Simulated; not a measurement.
Program: an electronic-structure code.

input.yaml

```yaml
crystal:
  lattice:
    - [9.26978, 0.0, 0.0]
    - [0.0, 9.26978, 0.0]
    - [0.0, 0.0, 9.77175]
  atoms:
    - { symbol: Tl, position: [0.36836125, 0.59040771, 0.39178023] }
    - { symbol: Tl, position: [0.11280022, 0.02655733, 0.11968237] }
    - { symbol: Tl, position: [0.45773621, 0.40424469, 0.71655596] }
    - { symbol: Tl, position: [-0.10939685, -0.06564865, 0.86395886] }
    - { symbol: Tl, position: [0.4801028, 0.0876542, -0.01060845] }
    - { symbol: Tl, position: [0.8455161, 0.38575389, 0.0542143] }
    - { symbol: Tl, position: [0.56299901, 0.68931, 0.00866239] }
    - { symbol: Tl, position: [0.22190773, 0.57040513, -0.05448604] }
    - { symbol: Tl, position: [0.68452557, 0.42315911, 0.49233802] }
    - { symbol: Tl, position: [0.24338069, 0.27576772, 0.51652722] }
    - { symbol: Tl, position: [0.11989389, 0.85491205, 0.50986147] }
    - { symbol: Tl, position: [0.79250142, 0.83347133, 0.46060595] }
    - { symbol: Se, position: [0.57443135, 0.47677969, 0.21015815] }
    - { symbol: Se, position: [-0.01460373, 0.11370816, 0.48908051] }
    - { symbol: I, position: [0.21305378, 0.35329879, 0.18729937] }
    - { symbol: I, position: [0.75379249, 0.11653394, 0.18723286] }
    - { symbol: I, position: [0.93400838, 0.72883899, 0.17772716] }
    - { symbol: I, position: [0.42427055, 0.85159909, 0.21274719] }
    - { symbol: I, position: [0.87687177, 0.59859261, 0.73744052] }
    - { symbol: I, position: [0.29575685, 0.86230354, 0.75818395] }
    - { symbol: I, position: [0.17986804, 0.21410431, 0.8345614] }
    - { symbol: I, position: [0.63893052, 0.09602995, 0.6695506] }
basis:
  ecutwfc: 420.0
kpoints:
  mp_grid: { grid: [1, 1, 1] }
hamiltonian:
  xc: lda
scf:
  occupations: { method: fermi_dirac, width: 0.05 }
  lower_state_search: "off"
  max_iter: 66
md:
  timestep: 4.5
  n_steps: 25
  ensemble: nvt_langevin
  temperature: 1560.0
  initial_velocities: maxwell_boltzmann
  seed: 974555
  friction: 0.005
  masses: [{ species: Tl, mass: 0.0 }]
```

Launched with:

```bash
$ dft run input.yaml --threads 2 --pin off --max-ram 5120MiB --backend cpu --events-out ev --progress --plain --runs-dir out
```

Problem. What does the program answer?

Solution. The input was rejected before any iteration.

```
Error: invalid value for `md.masses[].mass`: must be finite and > 0; got 0 u
```

Run time: the LDA dynamics run behind this (22 atoms in its input) lasted 0.02 s of wall time on 2 threads of AMD EPYC 9R45 (Zen 5). The host was shared, so the time is rough. The program was a development build.
